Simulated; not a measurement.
# ZrHCl4: what a guessed cell relaxes into, part 2 of 2

Where does this trial cell of ZrHCl4 go when cell and atoms are let free?

DFT PBE, scalar-relativistic, plane waves, PAW. Earlier steps stand in the parts before.

## Step 4: Spin check on a coarse mesh

input.yaml reads:

```yaml
crystal:
  lattice:
    - [0.0, 3.9219678501, 3.9219678501]
    - [3.9219678501, 0.0, 3.9219678501]
    - [3.9219678501, 3.9219678501, 0.0]
  atoms:
    - { symbol: Zr, position: [0.5, 0.5, 0.5], spin: 1.0 }
    - { symbol: H, position: [0.75, 0.75, 0.75] }
    - { symbol: Cl, position: [0.1250200188, 0.1250200188, 0.6249399435] }
    - { symbol: Cl, position: [0.1250200188, 0.1250200188, 0.1250200188] }
    - { symbol: Cl, position: [0.1250200188, 0.6249399435, 0.1250200188] }
    - { symbol: Cl, position: [0.6249399435, 0.1250200188, 0.1250200188] }
basis:
  ecutwfc: 420
kpoints:
  mp_grid: { grid: [4, 4, 4] }
hamiltonian:
  xc: pbe
scf:
  occupations: { method: gaussian, width: 0.1 }
  lower_state_search: "off"
output:
  forces: true
  stress: true
  eigenvalues: true
  populations: true
magnetization:
  spin_polarized: true
```

Started as:

```
> dft run input.yaml --threads 1 --pin off --max-ram 2560MiB --backend cpu --events-out ev --progress --plain --runs-dir out
```

Output, shortened:

```text
[...]
SCF converged after 23 iterations
Magnetization: 0.1808 μB (20.5904 up, 20.4096 down)
Absolute magnetization: 1.0333 μB (∫|ρ↑−ρ↓|, with the PAW one-centre terms)
Spin contamination: 0.1654 ħ² per cell (⟨S²⟩ above its minimum at these occupations)
Per-site moments (μB) at R_I (Å): [(0.4874316762378081, 1.3413991038730844), (-0.2525510239920202, 1.3414381636908288), (-0.040771593380380146, 1.1437824439552056), (-0.04077159338038014, 1.1437824439552056), (-0.04077159338038014, 1.1437824439552056), (-0.04077159338038015, 1.1437824439552056)]
Free energy (F): -8514.134110 eV
[...]
E sigma→0 (E₀):  -8514.118368 eV
Entropy (-TS):   -0.031485 eV (-5.248 meV/atom)
Fermi energy:    6.084377 eV
[...]
--- Forces (eV/Å), atoms counted from 1 ---
  atom   1  Zr    -0.00000000     0.00000000     0.00000000
  atom   2  H      0.00000000    -0.00000000    -0.00000000
  atom   3  Cl     0.00112087     0.00112087    -0.00112087
  atom   4  Cl    -0.00112087    -0.00112087    -0.00112087
  atom   5  Cl     0.00112087    -0.00112087     0.00112087
  atom   6  Cl    -0.00112087     0.00112087     0.00112087
[...]
--- Stress (GPa, compression-positive) ---
        0.082642      -0.000000       0.000000
       -0.000000       0.082642      -0.000000
        0.000000      -0.000000       0.082642
  P = ⅓ Tr σ = 0.0826 GPa (0.826 kbar)
--- Band table (eV; the first three rows and the last of 16) ---
[... band rows left out ...]
[...]
--- Löwdin populations: 6 sites ---
  site symbol       q [e]    m [muB]
     0     Zr     10.7883     0.6305
     1      H      1.2587    -0.2884
     2     Cl      7.1808    -0.0430
     3     Cl      7.1808    -0.0430
     4     Cl      7.1808    -0.0430
     5     Cl      7.1808    -0.0430
  spilling = 0.005605 (of n_electrons = 41.000000)
```

It took 10 s on 1 thread of Arm Neoverse V2, shared host; peak memory 0.35 GiB.

Per atom:

```
atom  moment in the atom's sphere (μB)  Löwdin electrons
 Zr1                              0.49             10.79
  H2                             -0.25              1.26
 Cl3                             -0.04              7.18
 Cl4                             -0.04              7.18
 Cl5                             -0.04              7.18
 Cl6                             -0.04              7.18
```

The Löwdin counts miss 0.23 of the 41 electrons, which the atomic orbitals do not span, so they are no charges.

The same cell is solved with trial moments on Zr. The largest site moment that stays is 0.49 μB and the cell's total 0.18 μB. The workflow keeps spin only above 0.25 μB on a site, so spin is kept from here on.

## Step 5: Relaxation on the finer mesh

The end of the coarse run is made exact in the group found at a tolerance of 0.06 Å and reduced to its primitive cell.

input.yaml reads:

```yaml
crystal:
  lattice:
    - [0.0, 3.9219678501, 3.9219678501]
    - [3.9219678501, 0.0, 3.9219678501]
    - [3.9219678501, 3.9219678501, 0.0]
  atoms:
    - { symbol: Zr, position: [0.5, 0.5, 0.5], spin: 0.54 }
    - { symbol: H, position: [0.75, 0.75, 0.75], spin: -0.28 }
    - { symbol: Cl, position: [0.1250200188, 0.1250200188, 0.6249399435] }
    - { symbol: Cl, position: [0.1250200188, 0.1250200188, 0.1250200188] }
    - { symbol: Cl, position: [0.1250200188, 0.6249399435, 0.1250200188] }
    - { symbol: Cl, position: [0.6249399435, 0.1250200188, 0.1250200188] }
basis:
  ecutwfc: 420
kpoints:
  mp_grid: { grid: [8, 8, 8] }
hamiltonian:
  xc: pbe
scf:
  occupations: { method: gaussian, width: 0.1 }
output:
  forces: true
  stress: true
  eigenvalues: true
  populations: true
  write_density: true
  write_potential: true
  elf: true
  volumetric_format: npy
magnetization:
  spin_polarized: true
relax:
  adjacent_minimum: "off"
  f_tol: 0.01
  max_steps: 80
  cell: { stress_tol: 0.05 }
```

Started as:

```
> dft run input.yaml --threads 1 --pin off --max-ram 2560MiB --backend cpu --events-out ev --progress --plain --runs-dir out
```

Output:

```text
Warning: RAYON_NUM_THREADS=1 ignored (pool sized by the plan → 1); use --threads N
[... 10 set-up lines as earlier in the session ...]
Crystal: 6 atoms, lattice volume = 120.654 Å³
Basis set: ecut = 420 eV, 2397 PW (Γ), exchange–correlation on 80×80×80 points (8 copies of the dense FFT grid, shifted against one another)
Bands: 27, of which v1, the nominal top of the filled ones, is band 21 counted from 1 (20 counted from 0)
[... 1 set-up line as earlier in the session ...]
Space group: F-43m (ITA 216), of the structure as read, at distance tolerance 4.9e-5 Å
Magnetic group: BNS 216.74 (UNI 1576), of the structure as read, at distance tolerance 4.9e-5 Å
k-points: 29 of 512 (time reversal used)
[... 7 set-up lines as earlier in the session ...]
Starting moments: Σ|m| = 0.82 μB on 2 of 6 sites
[... 2 set-up lines as earlier in the session ...]
SCF iter   1: F=—  HF=-8516.131246 eV  |F-HF|=—  |Δ(HF+E_count)|=         —  Δρ=4.70e-2 (↑4.70e-2 ↓4.10e-2)  dr2=2.51e1  dr2_m=2.45e-2  M=0.644 μB ∫|m|=0.876 μB  β_m=0.30  ethr=3.10e-3  ⟨swp⟩=5.9  Hψ=5902  notcnv=0
Mixer restart at iter 1: flushing history
preconditioner: auto → Kerker (q_TF=auto, 2.279 Å⁻¹)  [metal: Δε(μ)=0.008 eV  Ē_g=6.467 eV  σ=0.100 eV  W_gap=0.05  n_scr=26 (ndim 8)  ℏωp=19.4 eV  f_vac=0.000  D(μ)=14.42/eV (n_scr^D=180)]
spin=Collinear: Kerker preconditioning applied to the charge; magnetization (m = ρ↑ − ρ↓) channel mixes plain (no charge-response kernel on spin).
SCF iter   2: F=—  HF=-8514.597141 eV  |F-HF|=—  |Δ(HF+E_count)|=    1.53e0  Δρ=2.20e-2 (↑2.20e-2 ↓1.68e-2)  dr2=5.23e0  dr2_m=1.80e-2  M=0.680 μB ∫|m|=1.029 μB  β_m=0.42  ethr=3.10e-3  ⟨swp⟩=3.3  Hψ=3649  notcnv=0  defer=13
SCF iter   3: F=—  HF=-8513.741818 eV  |F-HF|=—  |Δ(HF+E_count)|=   8.55e-1  Δρ=6.24e-3 (↑6.24e-3 ↓5.90e-3)  dr2=1.49e-1  dr2_m=5.53e-3  M=0.418 μB ∫|m|=1.105 μB  β_m=0.71  ethr=3.10e-3  ⟨swp⟩=2.6  Hψ=2954  notcnv=0  defer=18
SCF iter   4: F=—  HF=-8514.079781 eV  |F-HF|=—  |Δ(HF+E_count)|=         —  Δρ=4.70e-3 (↑4.70e-3 ↓3.53e-3)  dr2=2.01e-1  dr2_m=1.00e-3  M=0.290 μB ∫|m|=0.950 μB  β_m=0.71  ethr=3.64e-4  ⟨swp⟩=2.1  Hψ=3041  notcnv=0  defer=30
Mixer restart at iter 4: flushing history
SCF iter   5: F=—  HF=-8514.092596 eV  |F-HF|=—  |Δ(HF+E_count)|=   1.28e-2  Δρ=1.58e-3 (↑1.31e-3 ↓1.58e-3)  dr2=1.71e-2  dr2_m=1.72e-4  M=0.321 μB ∫|m|=0.980 μB  β_m=0.81  ethr=3.64e-4  ⟨swp⟩=2.2  Hψ=2285  notcnv=0  defer=32
SCF iter   6: F=—  HF=-8514.093396 eV  |F-HF|=—  |Δ(HF+E_count)|=   8.00e-4  Δρ=1.35e-3 (↑1.35e-3 ↓7.60e-4)  dr2=6.13e-3  dr2_m=5.52e-4  M=0.371 μB ∫|m|=1.049 μB  β_m=0.90  ethr=4.17e-5  ⟨swp⟩=1.8  Hψ=2002  notcnv=0  defer=32
SCF iter   7: F=—  HF=-8514.095695 eV  |F-HF|=—  |Δ(HF+E_count)|=   2.30e-3  Δρ=5.61e-4 (↑5.61e-4 ↓3.29e-4)  dr2=8.97e-4  dr2_m=5.90e-5  M=0.376 μB ∫|m|=1.070 μB  β_m=0.89  ethr=1.50e-5  ⟨swp⟩=2.5  Hψ=2498  notcnv=0  defer=32
SCF iter   8: F=—  HF=-8514.096038 eV  |F-HF|=—  |Δ(HF+E_count)|=   3.43e-4  Δρ=2.94e-4 (↑2.33e-4 ↓2.94e-4)  dr2=1.34e-4  dr2_m=6.45e-5  M=0.400 μB ∫|m|=1.104 μB  β_m=0.94  ethr=2.19e-6  ⟨swp⟩=1.5  Hψ=1635  notcnv=0  defer=32
SCF iter   9: F=—  HF=-8514.096284 eV  |F-HF|=—  |Δ(HF+E_count)|=   2.46e-4  Δρ=3.20e-4 (↑3.20e-4 ↓1.84e-4)  dr2=7.74e-5  dr2_m=6.60e-5  M=0.425 μB ∫|m|=1.145 μB  β_m=0.97  ethr=3.26e-7  ⟨swp⟩=2.2  Hψ=2483  notcnv=0  defer=32
SCF iter  10: F=—  HF=-8514.096518 eV  |F-HF|=—  |Δ(HF+E_count)|=   2.33e-4  Δρ=1.98e-4 (↑1.98e-4 ↓1.63e-4)  dr2=3.29e-5  dr2_m=3.24e-5  M=0.459 μB ∫|m|=1.195 μB  β_m=0.48  ethr=1.89e-7  ⟨swp⟩=2.0  Hψ=2640  notcnv=0  defer=32
SCF iter  11: F=—  HF=-8514.096659 eV  |F-HF|=—  |Δ(HF+E_count)|=   1.41e-4  Δρ=1.20e-4 (↑1.13e-4 ↓1.20e-4)  dr2=2.57e-6  dr2_m=1.44e-5  M=0.492 μB ∫|m|=1.240 μB  β_m=0.99  ethr=8.02e-8  ⟨swp⟩=2.2  Hψ=2885  notcnv=0  defer=32
SCF iter  12: F=—  HF=-8514.096755 eV  |F-HF|=—  |Δ(HF+E_count)|=   9.67e-5  Δρ=6.83e-5 (↑6.83e-5 ↓5.82e-5)  dr2=1.35e-6  dr2_m=4.31e-6  M=0.547 μB ∫|m|=1.309 μB  β_m=1.00  ethr=6.27e-9  ⟨swp⟩=3.1  Hψ=3844  notcnv=0  defer=32
SCF iter  13: F=—  HF=-8514.096771 eV  |F-HF|=—  |Δ(HF+E_count)|=   1.62e-5  Δρ=4.66e-5 (↑4.42e-5 ↓4.66e-5)  dr2=2.05e-6  dr2_m=2.11e-6  M=0.561 μB ∫|m|=1.315 μB  β_m=1.00  ethr=3.30e-9  ⟨swp⟩=3.4  Hψ=3550  notcnv=0  defer=32
SCF iter  14: F=—  HF=-8514.096787 eV  |F-HF|=—  |Δ(HF+E_count)|=   1.56e-5  Δρ=3.28e-5 (↑3.28e-5 ↓1.08e-5)  dr2=3.79e-6  dr2_m=3.47e-7  M=0.587 μB ∫|m|=1.325 μB  β_m=1.00  ethr=3.30e-9  ⟨swp⟩=3.1  Hψ=3474  notcnv=0  defer=32
SCF iter  15: F=—  HF=-8514.096787 eV  |F-HF|=—  |Δ(HF+E_count)|=   2.60e-8  Δρ=9.47e-6 (↑9.47e-6 ↓3.78e-6)  dr2=3.52e-7  dr2_m=2.51e-8  M=0.586 μB ∫|m|=1.322 μB  β_m=1.00  ethr=3.30e-9  ⟨swp⟩=2.0  Hψ=2503  notcnv=0  defer=32
SCF iter  16: F=—  HF=-8514.096787 eV  |F-HF|=—  |Δ(HF+E_count)|=   1.21e-7  Δρ=3.56e-6 (↑3.56e-6 ↓1.58e-6)  dr2=7.18e-8  dr2_m=2.14e-9  M=0.589 μB ∫|m|=1.325 μB  β_m=1.00  ethr=8.58e-10  ⟨swp⟩=2.0  Hψ=2521  notcnv=0  defer=32
SCF iter  17: F=—  HF=-8514.096787 eV  |F-HF|=—  |Δ(HF+E_count)|=   1.03e-8  Δρ=9.22e-7 (↑9.22e-7 ↓5.92e-7)  dr2=5.98e-9  dr2_m=1.51e-10  M=0.589 μB ∫|m|=1.325 μB  β_m=1.00  ethr=1.75e-10  ⟨swp⟩=2.8  Hψ=2395  notcnv=0  defer=32
SCF iter  18: F=-8514.096787 eV  HF=-8514.096787 eV  |F-HF|=5.49e-10  |Δ(HF+E_count)|=   1.46e-9  Δρ=2.88e-7 (↑2.88e-7 ↓1.26e-7)  dr2=6.27e-10  dr2_m=9.06e-12  M=0.588 μB ∫|m|=1.325 μB  ethr=1.46e-11  ⟨swp⟩=7.3  Hψ=8848  notcnv=0
SCF 1 converged in 18 iterations: F = -8514.096787 eV  dr2 = 6.27e-10
relax step   1: F+E_penalty+E_count = -8514.09678710 eV  Δ(F+E_penalty+E_count) = +0.000e0 eV  max|allowed force component| = 6.972e-3 eV/Å  Δτ_max = 0.0000 Å  P = +0.384 GPa  Ω = 120.654 Å³  (18 SCF iters, dr2 threshold 1.00e-7 eV, accepted)
[... 25 lines left out ...]
relax step   2: F+E_penalty+E_count = -8514.09821060 eV  Δ(F+E_penalty+E_count) = -1.423e-3 eV  max|allowed force component| = 3.382e-3 eV/Å  Δτ_max = 0.0011 Å  P = +0.086 GPa  Ω = 121.710 Å³  energy of the carried Pulay correction = -1.287e-4 eV  (13 SCF iters, dr2 threshold 3.69e-7 eV, accepted)
[... 19 lines left out ...]
relax step   3: F+E_penalty+E_count = -8514.09823850 eV  Δ(F+E_penalty+E_count) = -2.790e-5 eV  max|allowed force component| = 7.881e-3 eV/Å  Δτ_max = 0.0008 Å  P = -0.007 GPa  Ω = 122.037 Å³  energy of the carried Pulay correction = -1.683e-4 eV  (12 SCF iters, dr2 threshold 1.86e-8 eV, accepted)
[... 15 lines left out ...]
relax step   4: F+E_penalty+E_count = -8514.09841416 eV  Δ(F+E_penalty+E_count) = -1.757e-4 eV  max|allowed force component| = 7.885e-3 eV/Å  Δτ_max = 0.0000 Å  P = -0.005 GPa  Ω = 122.037 Å³  stress off target by 5.21e-3 GPa  SCF on the basis re-selected at this cell (its energy is not comparable with the rows above)  (10 SCF iters)
basis re-selected at this cell: Δ(F+E_penalty+E_count) = -1.757e-4 eV, ΔP = +0.002 GPa vs the last step (what re-selecting the basis moved, of the pressure what is left beyond the Pulay correction that the steps carried, after the strain that the cell walked since its last selection, with what the two solves' SCF thresholds leave and, on support functions, any second-order correction that the steps lacked; it is no measure of the basis error at this ecutwfc). This SCF's stress stands 5.21e-3 GPa from its target on what of the cell is left free (relax.cell.stress_tol is 5.00e-2 GPa) and its largest allowed force component is 7.89e-3 eV/Å (relax.f_tol is 1.00e-2 eV/Å): within both
SCF converged after 10 iterations
Magnetization: 0.6633 μB (20.8316 up, 20.1684 down)
Absolute magnetization: 1.4820 μB (∫|ρ↑−ρ↓|, with the PAW one-centre terms)
Spin contamination: 0.2589 ħ² per cell (⟨S²⟩ above its minimum at these occupations)
Per-site moments (μB) at R_I (Å): [(0.6337219425495698, 1.3464823009206615), (-0.3390669775110719, 1.3465666104387792), (0.050531004066458766, 1.1479244494591132), (0.050531004066458725, 1.1479244494591132), (0.050531004066458655, 1.1479244494591132), (0.05053100406645873, 1.1479244494591132)]
Free energy (F): -8514.098414 eV
Harris-Foulkes:  -8514.098414 eV  (|F-HF|=4.37e-11)
Internal energy: -8514.066405 eV  (E = F + TS)
E sigma→0 (E₀):  -8514.082409 eV
Entropy (-TS):   -0.032009 eV (-5.335 meV/atom)
Fermi energy:    5.924992 eV
--- Per-component energies (eV) ---
  E_band       = -228.949148
  E_kinetic    = 979.608787
  E_local      = -1727.867730  (includes V_loc(G=0)·N_el)
  E_nonlocal   = 196.637584
  E_hartree    = 535.455540
  E_xc         = -592.906241
  E_vxc        = -682.464750  (∫ρ·V_xc dr)
  E_paw        = -5589.534734  (= ΣΔE_a)
  E_vpaw       = -65.773663  (= ΣTr[D̂ρ^β])
  E_aug_tail   = -0.000529  (compensation charges beyond the density's cutoff)
  E_ewald      = -2315.459082
  E_smearing   = -0.032009  (= −TS)
  E_closure    = 0.000000  (closes the sum)
  Σ components = -8514.098414   (vs F -8514.098414, Δ=0.00e0)
--- Forces (eV/Å), atoms counted from 1 ---
  atom   1  Zr    -0.00000000     0.00000000     0.00000000
  atom   2  H      0.00000000    -0.00000000    -0.00000000
  atom   3  Cl    -0.00788517    -0.00788517     0.00788517
  atom   4  Cl     0.00788517     0.00788517     0.00788517
  atom   5  Cl    -0.00788517     0.00788517    -0.00788517
  atom   6  Cl     0.00788517    -0.00788517    -0.00788517
  max |Σ_I F_I| component: 1.14e-16 eV/Å
--- Stress (GPa, compression-positive) ---
       -0.005206       0.000000       0.000000
        0.000000      -0.005206      -0.000000
        0.000000      -0.000000      -0.005206
  P = ⅓ Tr σ = -0.0052 GPa (-0.052 kbar)
--- Band table (eV; the first three rows and the last of 58) ---
  k-point 0 ↑: bands = ["-45.7807", "-23.6634", "-23.6634", "-23.6634", "-10.7893", "-8.3270", "-8.3270", "-8.3270", "-1.0422", "0.6440", "0.6440", "0.6440", "1.4659", "1.4659", "4.7811", "5.2400", "5.2400", "5.2400", "5.9952", "5.9952", "5.9952", "6.4547", "6.4547", "6.4547", "6.8398", "6.8398", "8.8934"]
[... 3 lines left out ...]
--- Relaxed structure (3 steps of the walk, 3 accepted, 1 SCFs on fresh bases) ---
  F+E_penalty+E_count = -8514.09841416 eV   max|allowed force component| = 7.885e-3 eV/Å   (the final SCF, on the basis selected at the relaxed cell)
  cell:  # Å, volume = 122.0371 Å³
    - [2.257886732076858e-33, 3.9368959299132706, 3.9368959299132706]
    - [3.9368959299132706, 1.401227309046287e-33, 3.9368959299132706]
    - [3.9368959299132706, 3.9368959299132706, -2.4043786780226063e-33]
  atoms:
    - { symbol: Zr, position: [0.5, 0.5, 0.5] }
    - { symbol: H, position: [0.7500000000000001, 0.7500000000000001, 0.7500000000000001] }
    - { symbol: Cl, position: [0.1250430462256216, 0.1250430462256216, 0.6248708613231353] }
    - { symbol: Cl, position: [0.1250430462256216, 0.1250430462256216, 0.1250430462256216] }
    - { symbol: Cl, position: [0.1250430462256216, 0.6248708613231353, 0.12504304622562157] }
    - { symbol: Cl, position: [0.6248708613231353, 0.1250430462256216, 0.12504304622562157] }
--- Löwdin populations: 6 sites ---
  site symbol       q [e]    m [muB]
     0     Zr     10.7874     0.8191
     1      H      1.2393    -0.3845
     2     Cl      7.1875     0.0537
     3     Cl      7.1875     0.0537
     4     Cl      7.1875     0.0537
     5     Cl      7.1875     0.0537
  spilling = 0.005446 (of n_electrons = 41.000000)
```

It took 1.9 min on 1 thread of Arm Neoverse V2, shared host; peak memory 0.46 GiB.

Relaxation path:

| step | energy from step 1 (eV/cell) | largest force component (eV/Å) | pressure (GPa) | volume (Å³) |
| --- | --- | --- | --- | --- |
| 1 | 0.0000 | 0.0070 | 0.38 | 120.65 |
| 2 | -0.0014 | 0.0034 | 0.09 | 121.71 |
| 3 | -0.0015 | 0.0079 | -0.01 | 122.04 |
| 4 | -0.0016 | 0.0079 | -0.01 | 122.04 |

Step 1 is the start. Step 4 repeats the geometry before it on a plane-wave basis chosen anew for that cell, so its energy need not be comparable with the rows above.

Lengths and angles in the start's conventional setting:

|  | before | after | change |
| --- | --- | --- | --- |
| a (Å) | 7.844 | 7.874 | +0.4 % |
| b (Å) | 7.844 | 7.874 | +0.4 % |
| c (Å) | 7.844 | 7.874 | +0.4 % |
| volume (Å³/atom) | 20.11 | 20.34 | +1.1 % |
| shortest distance (Å) | 2.773 | 2.783 | +0.4 % |
| space group (0.01 Å) | F-43m | F-43m | same |

Forces and stress were held to the start's 24 operations: a distortion of lower symmetry was not tested.

By site:

```
atom  moment in the atom's sphere (μB)  Löwdin electrons
 Zr1                              0.63             10.79
  H2                             -0.34              1.24
 Cl3                              0.05              7.19
 Cl4                              0.05              7.19
 Cl5                              0.05              7.19
 Cl6                              0.05              7.19
```

The Löwdin counts miss 0.22 of the 41 electrons, which the atomic orbitals do not span, so they are no charges.

The maps below are laid out on this run's own conventional cell (a, b, c = 7.874, 7.874, 7.874 Å).

Density in a lattice plane of the grid's cell (edges 7.87 and 7.87 Å, at 0.125 of the third edge), which holds Cl.

Values in e/Å³, 12 rows by 12 columns:
```
0.44 1.66 1.64 0.49 0.09 0.12 0.21 0.10 0.04 0.04 0.05 0.07
0.43 1.64 1.65 0.47 0.10 0.09 0.07 0.04 0.04 0.05 0.04 0.05
0.13 0.49 0.47 0.22 0.47 0.49 0.13 0.04 0.05 0.08 0.05 0.04
0.07 0.09 0.10 0.47 1.65 1.64 0.43 0.05 0.04 0.05 0.04 0.04
0.21 0.12 0.09 0.49 1.64 1.66 0.44 0.07 0.05 0.04 0.04 0.10
0.57 0.21 0.07 0.13 0.43 0.44 0.22 0.44 0.43 0.13 0.07 0.21
0.21 0.10 0.04 0.04 0.05 0.07 0.44 1.66 1.64 0.49 0.09 0.12
0.07 0.04 0.04 0.05 0.04 0.05 0.43 1.64 1.65 0.47 0.10 0.09
0.13 0.04 0.05 0.08 0.05 0.04 0.13 0.49 0.47 0.22 0.47 0.49
0.43 0.05 0.04 0.05 0.04 0.04 0.07 0.09 0.10 0.47 1.65 1.64
0.44 0.07 0.05 0.04 0.04 0.10 0.21 0.12 0.09 0.49 1.64 1.66
0.22 0.44 0.43 0.13 0.07 0.21 0.57 0.21 0.07 0.13 0.43 0.44
```
Columns run along the first of these edges and rows up along the second, over one cell in 12 and 12 even steps from the bottom left corner. Atoms in the plane (fractional): Cl at (0.37, 0.63), Cl at (0.87, 0.13), Cl at (0.13, 0.87), Cl at (0.63, 0.37).

ELF in the same plane.

Values, 12 rows by 12 columns:
```
0.71 0.77 0.76 0.82 0.12 0.07 0.17 0.09 0.07 0.04 0.05 0.05
0.77 0.76 0.75 0.72 0.09 0.12 0.07 0.07 0.25 0.26 0.04 0.05
0.44 0.82 0.72 0.13 0.72 0.82 0.44 0.04 0.25 0.68 0.26 0.04
0.07 0.13 0.09 0.72 0.75 0.76 0.77 0.05 0.05 0.25 0.25 0.07
0.17 0.07 0.13 0.82 0.76 0.77 0.71 0.05 0.05 0.04 0.07 0.09
0.46 0.17 0.07 0.44 0.77 0.71 0.14 0.71 0.77 0.44 0.07 0.17
0.17 0.09 0.07 0.04 0.05 0.05 0.71 0.77 0.76 0.82 0.12 0.07
0.07 0.07 0.25 0.26 0.04 0.05 0.77 0.76 0.75 0.72 0.09 0.12
0.44 0.04 0.25 0.68 0.26 0.04 0.44 0.82 0.72 0.13 0.72 0.82
0.77 0.05 0.05 0.25 0.25 0.07 0.07 0.13 0.09 0.72 0.75 0.76
0.71 0.05 0.05 0.04 0.07 0.09 0.17 0.07 0.13 0.82 0.76 0.77
0.14 0.71 0.77 0.44 0.07 0.17 0.46 0.17 0.07 0.44 0.77 0.71
```
Columns run along the first of these edges and rows up along the second, over one cell in 12 and 12 even steps from the bottom left corner. Atoms in the plane (fractional): Cl at (0.37, 0.63), Cl at (0.87, 0.13), Cl at (0.13, 0.87), Cl at (0.63, 0.37).

Both are smooth fields of the valence electrons: close to the nuclei they are not physical.

Spin density (up less down) in a lattice plane of the grid's cell (edges 7.87 and 7.87 Å, at 0.125 of the third edge), which holds Cl.

Ten even steps from '0' (-0.02 e/Å³) to '9' (0.04 e/Å³):
```
468511334579998643333333
479412333456776543323333
321397433344554432222233
211586333333333321012233
333343334333333210001233
333333368511233221012333
544333479412333222223445
765433321497433332334567
997543311586433333334689
998643322343334322334689
998643333333468511334579
776543323333479412333456
554432222233321397433344
333321012233211586333333
333210001233333343334333
233221012333333333368511
333222223445544333479412
433332334567765433321497
433333334689997543311586
334322334689998643322343
```
Columns run along the first of these edges and rows up along the second, over one cell in 24 and 20 even steps from the bottom left corner. Atoms in the plane (fractional): Cl at (0.37, 0.63), Cl at (0.87, 0.13), Cl at (0.13, 0.87), Cl at (0.63, 0.37).

The highest ELF values outside the cores: 1.00 at H; 0.88 in the shell around Cl, 0.8 Å from Cl.

## Step 6: Outcome

What follows sums up all 2 parts. Changes of volume or cell count from the first structure of part 1.

| quantity | value |
| --- | --- |
| symmetry at the end (tolerance 0.05 Å) | space group F-43m (No. 216) |
| conventional cell | a = 7.874 Å, b = 7.874 Å, c = 7.874 Å, α = 90.00°, β = 90.00°, γ = 90.00° |
| volume | 20.34 Å³/atom |
| energy over the elements (uncorrected; H, N, O, F and Cl as molecules) | +0.57 eV/atom |
| gap on the mesh | none (metal) |
| total moment | 0.66 μB/cell |

In words: The space group F-43m (No. 216) is kept, and the volume per atom shrinks by 15.9 % from the first guess. With a positive formation energy it can't be a ground state. No finished test with a distortion of lower symmetry is shown, so the end may be a saddle point. An odd count of electrons in a cell without spin polarisation forces a partly filled band, so those cells are metals by count; spin or a larger cell could change that. Other magnetic orders were not searched.
